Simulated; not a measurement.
# C₃H₉GeN: a spread of methods and bases

Aim: run C₃H₉GeN under a spread of inputs, and see what each costs and gives.

Method: the settings change from run to run; program: unnamed code, Gaussian basis.

## 1. The relaxed structure

The structure was relaxed beforehand with PBE0-D4 in a triple-zeta def2 set.

SMILES `C[CH](C)[Ge][NH2]`, 14 atoms, charge 0, spin multiplicity 1.

Atoms are counted from 1 here; the program's logs count them from 0.

Bond lengths: C1–C2 1.522 Å, C1–H6 1.097 Å, C1–H7 1.094 Å, C1–H8 1.094 Å, C2–C3 1.523 Å, C2–Ge4 2.025 Å, C2–H9 1.097 Å, C3–H10 1.094 Å, C3–H11 1.095 Å, C3–H12 1.097 Å, Ge4–N5 1.819 Å, N5–H13 1.009 Å, N5–H14 1.007 Å. Angles: C2–C1–H6 111.2°, C2–C1–H7 112.3°, C2–C1–H8 111.7°, H6–C1–H7 107.2°, H6–C1–H8 107.0°, H7–C1–H8 107.1°, C1–C2–C3 111.9°, C1–C2–Ge4 112.5°, C1–C2–H9 108.3°, C3–C2–Ge4 111.0°, C3–C2–H9 108.3°, Ge4–C2–H9 104.4°, C2–C3–H10 111.6°, C2–C3–H11 112.3°, C2–C3–H12 111.2°, H10–C3–H11 107.1°, H10–C3–H12 107.1°, H11–C3–H12 107.2° and more.

## 2. wB97/def2-mTZVP

This run has multiplicity 3, the search for lower states set to full.

in.yaml

```yaml
crystal:
  periodic: [false, false, false]
  atoms:
    - {symbol: C, position_ang: [-1.146590, 0.053394, 0.955860]}
    - {symbol: C, position_ang: [0.278349, 0.491727, 0.648393]}
    - {symbol: C, position_ang: [1.228306, -0.694929, 0.547656]}
    - {symbol: Ge, position_ang: [0.391047, 1.655794, -1.004721]}
    - {symbol: N, position_ang: [-0.278854, 0.432747, -2.171922]}
    - {symbol: H, position_ang: [-1.194047, -0.512542, 1.894013]}
    - {symbol: H, position_ang: [-1.830134, 0.902116, 1.054218]}
    - {symbol: H, position_ang: [-1.548992, -0.594933, 0.171286]}
    - {symbol: H, position_ang: [0.623191, 1.140412, 1.462498]}
    - {symbol: H, position_ang: [0.935518, -1.377379, -0.256310]}
    - {symbol: H, position_ang: [2.259519, -0.386549, 0.348763]}
    - {symbol: H, position_ang: [1.237878, -1.276305, 1.477387]}
    - {symbol: H, position_ang: [-0.587023, -0.501405, -1.945930]}
    - {symbol: H, position_ang: [-0.380967, 0.638553, -3.152292]}
basis:
  gaussian: {orbitals: def2-mTZVP}
magnetization: {spin_polarized: true, initial_magnetization: 2}
hamiltonian: {xc: {name: wB97}}
scf: {lower_state_search: full}
output: {forces: true}
```

The run is started by

```bash
$ dft run in.yaml --threads 4 --pin off --events-out ev --progress --plain --max-ram 11315MiB
```

Log, shortened:

```text
Functional definition: wB97
  name "wB97"
  cite "Chai & Head-Gordon, J. Chem. Phys. 128, 084106 (2008) doi:10.1063/1.2834918"
  cite "Becke, J. Chem. Phys. 107, 8554 (1997) doi:10.1063/1.475007"
[...]
  # The coefficients of nought are those of the uniform gas.
[...]
      + integral(e_c_pw_opposite_spin*poly(b97_u_opposite, 1, cos1, cos2, cos3, cos4))
1429 factors; their error is unknown
482 factors; integrals over basis functions are off by at most 6.1e-6 eV
[...]
mean field -61267.90110686 eV, -2251.5538368022 hartree, gradient 4.1e-5 eV, S^2 2.007649; 2 other end points of the search recorded, 0 dependent functions left out
[...]
reference -61267.90109812 eV, -2251.5538364810 hartree; 34, 32 occupied and 105, 107 virtual orbitals, 1429 factors
Total energy: -61267.90109812 eV, -2251.5538364810 hartree
Atom 0 at    -1.146590     0.053394     0.955860 Å, force    -0.367953     0.211253    -0.351665 eV/Å
Atom 1 at     0.278349     0.491727     0.648393 Å, force     0.430307     0.102791     1.611911 eV/Å
Atom 2 at     1.228306    -0.694929     0.547656 Å, force     0.281397    -0.029499    -0.401948 eV/Å
Atom 3 at     0.391047     1.655794    -1.004721 Å, force    -0.078438    -0.267641     0.525012 eV/Å
Atom 4 at    -0.278854     0.432747    -2.171922 Å, force    -0.262923    -0.066506    -1.378463 eV/Å
Atom 5 at    -1.194047    -0.512542     1.894013 Å, force     0.209516     0.005007    -0.007221 eV/Å
Atom 6 at    -1.830134     0.902116     1.054218 Å, force     0.082149    -0.023052    -0.028130 eV/Å
Atom 7 at    -1.548992    -0.594933     0.171286 Å, force     0.003295     0.006526     0.003156 eV/Å
Atom 8 at     0.623191     1.140412     1.462498 Å, force    -0.024361    -0.028930    -0.068117 eV/Å
Atom 9 at     0.935518    -1.377379    -0.256310 Å, force     0.001294     0.007466    -0.004602 eV/Å
Atom 10 at     2.259519    -0.386549     0.348763 Å, force    -0.104327     0.029144     0.006851 eV/Å
Atom 11 at     1.237878    -1.276305     1.477387 Å, force    -0.162168     0.096252     0.058691 eV/Å
Atom 12 at    -0.587023    -0.501405    -1.945930 Å, force     0.061051     0.095771     0.144602 eV/Å
Atom 13 at    -0.380967     0.638553    -3.152292 Å, force    -0.068836    -0.138583    -0.110076 eV/Å
Dipole moment:    -0.063034    -0.242237     0.113045 e Å
```

Wall time 14 s (4 threads of Arm Neoverse V2, shared host).

Largest force 1.672 eV/Å, dipole 1.32 D, ⟨S²⟩ 2.008.

## 3. PBE-QIDH/def2-SVP

This run has the search for lower states set to light.

Edit in.yaml of step 2 so:

```diff
@@ -18,6 +18,4 @@
 basis:
-  gaussian: {orbitals: def2-mTZVP}
-magnetization: {spin_polarized: true, initial_magnetization: 2}
-hamiltonian: {xc: {name: wB97}}
-scf: {lower_state_search: full}
-output: {forces: true}
+  gaussian: {orbitals: def2-SVP}
+hamiltonian: {xc: {name: PBE-QIDH}}
+scf: {lower_state_search: light}
```

Launched as before.

Log, shortened:

```text
Functional definition: PBE-QIDH
  name "PBE-QIDH"
  cite "Brémond, Sancho-García, Pérez-Jiménez & Adamo, J. Chem. Phys. 141, 031101 (2014) doi:10.1063/1.4890314"
  cite "Perdew, Burke & Ernzerhof, Phys. Rev. Lett. 77, 3865 (1996) doi:10.1103/PhysRevLett.77.3865"
[...]
1362 factors; integrals over basis functions are off by at most 1.5e-3 eV
[...]
mean field -61223.15825812 eV, -2249.9095674386 hartree, gradient 5.9e-6 eV, S^2 0.000000; 0 other end points of the search recorded, 0 dependent functions left out
13 core orbitals not correlated: weight in the atoms' cores, before any rotation towards them, 1.000 or more for the frozen orbitals, at most 0.000 for the correlated occupied ones
reference -61223.15826945 eV, -2249.9095678550 hartree; 20, 20 occupied and 100, 100 virtual orbitals, 1362 factors
second order -25.39852600 eV of doubles, -0.00000000 eV of singles
Total energy: -61231.62444478 eV, -2250.2206940600 hartree
```

Wall time 3.1 s (4 threads of Arm Neoverse V2, shared host).

## 4. r2SCAN/def2-TZVPP

Set apart from the defaults: rVV10 dispersion, high accuracy.

Edit in.yaml of step 3 so:

```diff
@@ -18,4 +18,5 @@
 basis:
-  gaussian: {orbitals: def2-SVP}
-hamiltonian: {xc: {name: PBE-QIDH}}
-scf: {lower_state_search: light}
+  gaussian: {orbitals: def2-TZVPP}
+hamiltonian: {xc: {name: r2SCAN}, dispersion: rvv10}
+accuracy: high
+output: {forces: true}
```

Launched as before.

Log, shortened:

```text
Functional definition: r2SCAN+rVV10
  name "r2SCAN+rVV10"
  cite "Furness, Kaplan, Ning, Perdew & Sun, J. Phys. Chem. Lett. 11, 8208 (2020) doi:10.1021/acs.jpclett.0c02405"
  cite "Furness, Kaplan, Ning, Perdew & Sun, J. Phys. Chem. Lett. 11, 9248 (2020) doi:10.1021/acs.jpclett.0c03077"
  cite "Vydrov & Van Voorhis, J. Chem. Phys. 133, 244103 (2010) doi:10.1063/1.3521275"
  cite "Sabatini, Gorni & de Gironcoli, Phys. Rev. B 87, 041108(R) (2013) doi:10.1103/PhysRevB.87.041108"
  cite "Ning et al., Phys. Rev. B 106, 075422 (2022) doi:10.1103/PhysRevB.106.075422"
  parent "r2scan"
[...]
5342 factors; integrals over basis functions are off by at most 4.4e-8 eV
[...]
mean field -61262.25069267 eV, -2251.3461879106 hartree, gradient 2.7e-8 eV, S^2 0.000000; 0 other end points of the search recorded, 0 dependent functions left out
[...]
Atom 4 at    -0.278854     0.432747    -2.171922 Å, force     0.015326     0.016769     0.052077 eV/Å
Atom 5 at    -1.194047    -0.512542     1.894013 Å, force    -0.000593    -0.007973     0.005482 eV/Å
Atom 6 at    -1.830134     0.902116     1.054218 Å, force    -0.000413    -0.000717    -0.003469 eV/Å
Atom 7 at    -1.548992    -0.594933     0.171286 Å, force     0.005137    -0.007101    -0.007953 eV/Å
Atom 8 at     0.623191     1.140412     1.462498 Å, force     0.003846     0.005171     0.011854 eV/Å
Atom 9 at     0.935518    -1.377379    -0.256310 Å, force    -0.011297    -0.001330    -0.006141 eV/Å
Atom 10 at     2.259519    -0.386549     0.348763 Å, force    -0.001749    -0.000884    -0.003339 eV/Å
Atom 11 at     1.237878    -1.276305     1.477387 Å, force    -0.002902    -0.007055     0.006121 eV/Å
Atom 12 at    -0.587023    -0.501405    -1.945930 Å, force    -0.020511    -0.059568     0.000084 eV/Å
Atom 13 at    -0.380967     0.638553    -3.152292 Å, force    -0.009318    -0.004974    -0.042631 eV/Å
Dipole moment:    -0.111210    -0.256975    -0.075212 e Å
```

It took 58 s on 4 threads of Arm Neoverse V2, shared host; peak memory 2.8 GiB.

Largest force 0.116 eV/Å, dipole 1.39 D.

## 5. rPW86-PBE/def2-TZVP

Options: multiplicity 3, D3(BJ) with three-body dispersion, high accuracy.

Edit in.yaml of step 4 so:

```diff
@@ -18,5 +18,5 @@
 basis:
-  gaussian: {orbitals: def2-TZVPP}
-hamiltonian: {xc: {name: r2SCAN}, dispersion: rvv10}
+  gaussian: {orbitals: def2-TZVP}
+magnetization: {spin_polarized: true, initial_magnetization: 2}
+hamiltonian: {xc: {name: rPW86-PBE}, dispersion: d3bjatm}
 accuracy: high
-output: {forces: true}
```

Launched as before.

Log:

```text
Functional definition: rPW86-PBE
  name "rPW86-PBE"
  cite "Murray, Lee & Langreth, J. Chem. Theory Comput. 5, 2754 (2009) doi:10.1021/ct900365q"
  cite "Perdew, Burke & Ernzerhof, Phys. Rev. Lett. 77, 3865 (1996) doi:10.1103/PhysRevLett.77.3865"
  parent pbe
  exchange = rpw86_x
  correlation = pbe_c
4189 factors; integrals over basis functions are off by at most 6.8e-9 eV
mean field evaluation 1: about -61268.5722 eV, gradient 8.4e1 eV
mean field evaluation 2: about -61125.4509 eV, gradient 1.7e2 eV
mean field evaluation 4: about -61296.5599 eV, gradient 1.9e1 eV
mean field evaluation 8: about -61298.4973 eV, gradient 2.4e-1 eV
mean field evaluation 16: about -61298.4925 eV, gradient 3.7e-4 eV
mean field -61298.49247083 eV, -2252.6780486923 hartree, gradient 5.9e-8 eV, S^2 2.002332; 1 other end points of the search recorded, 0 dependent functions left out
reference -61298.49248578 eV, -2252.6780492419 hartree; 34, 32 occupied and 192, 194 virtual orbitals, 4189 factors
Total energy: -61298.83340035 eV, -2252.6905776212 hartree
```

It took 38 s on 4 threads of Arm Neoverse V2, shared host; peak memory 1.8 GiB.

⟨S²⟩ 2.002.

## 6. revPBE0/def2-SVPD

Options: coordinates scaled by 1.05, density fitting with def2-universal-jkfit, D3(BJ) dispersion, relativity set to scalar, the search for lower states set to off.

in.yaml

```yaml
crystal:
  periodic: [false, false, false]
  atoms:
    - {symbol: C, position_ang: [-1.203920, 0.056063, 1.003652]}
    - {symbol: C, position_ang: [0.292267, 0.516313, 0.680813]}
    - {symbol: C, position_ang: [1.289722, -0.729675, 0.575039]}
    - {symbol: Ge, position_ang: [0.410599, 1.738584, -1.054957]}
    - {symbol: N, position_ang: [-0.292796, 0.454385, -2.280518]}
    - {symbol: H, position_ang: [-1.253750, -0.538170, 1.988714]}
    - {symbol: H, position_ang: [-1.921641, 0.947221, 1.106929]}
    - {symbol: H, position_ang: [-1.626442, -0.624680, 0.179850]}
    - {symbol: H, position_ang: [0.654350, 1.197433, 1.535623]}
    - {symbol: H, position_ang: [0.982294, -1.446248, -0.269126]}
    - {symbol: H, position_ang: [2.372495, -0.405876, 0.366201]}
    - {symbol: H, position_ang: [1.299772, -1.340120, 1.551256]}
    - {symbol: H, position_ang: [-0.616374, -0.526476, -2.043226]}
    - {symbol: H, position_ang: [-0.400016, 0.670481, -3.309907]}
basis:
  gaussian: {orbitals: def2-SVPD, fitting: {mean_field: def2-universal-jkfit}}
hamiltonian: {xc: {name: revPBE0}, dispersion: d3bj, pseudopotentials: {relativity: scalar}}
scf: {lower_state_search: off}
```

Same command.

Log, shortened:

```text
Functional definition: revPBE0
  name "revPBE0"
  cite "Zhang & Yang, Phys. Rev. Lett. 80, 890 (1998) doi:10.1103/PhysRevLett.80.890"
  cite "Adamo & Barone, J. Chem. Phys. 110, 6158 (1999) doi:10.1063/1.478522"
  cite "Perdew, Burke & Ernzerhof, Phys. Rev. Lett. 77, 3865 (1996) doi:10.1103/PhysRevLett.77.3865"
[...]
730 factors; integrals over basis functions are off by at most 2.8e-1 eV
[...]
mean field -61717.67256046 eV, -2268.0826328558 hartree, gradient 1.6e-6 eV, S^2 0.000000; 0 other end points of the search recorded, 0 dependent functions left out
reference -61717.67260891 eV, -2268.0826346365 hartree; 33, 33 occupied and 157, 157 virtual orbitals, 730 factors
Total energy: -61718.35369139 eV, -2268.1076639558 hartree
Relativity: scalar
Checks for a lower state left out: stability, starts, cluster_reference, orbital_swaps, neighbouring_geometries, increment
```

Run time: 1.8 s. Hardware: 4 threads of Arm Neoverse V2, shared host.

(Continued in part 2 of 2.)
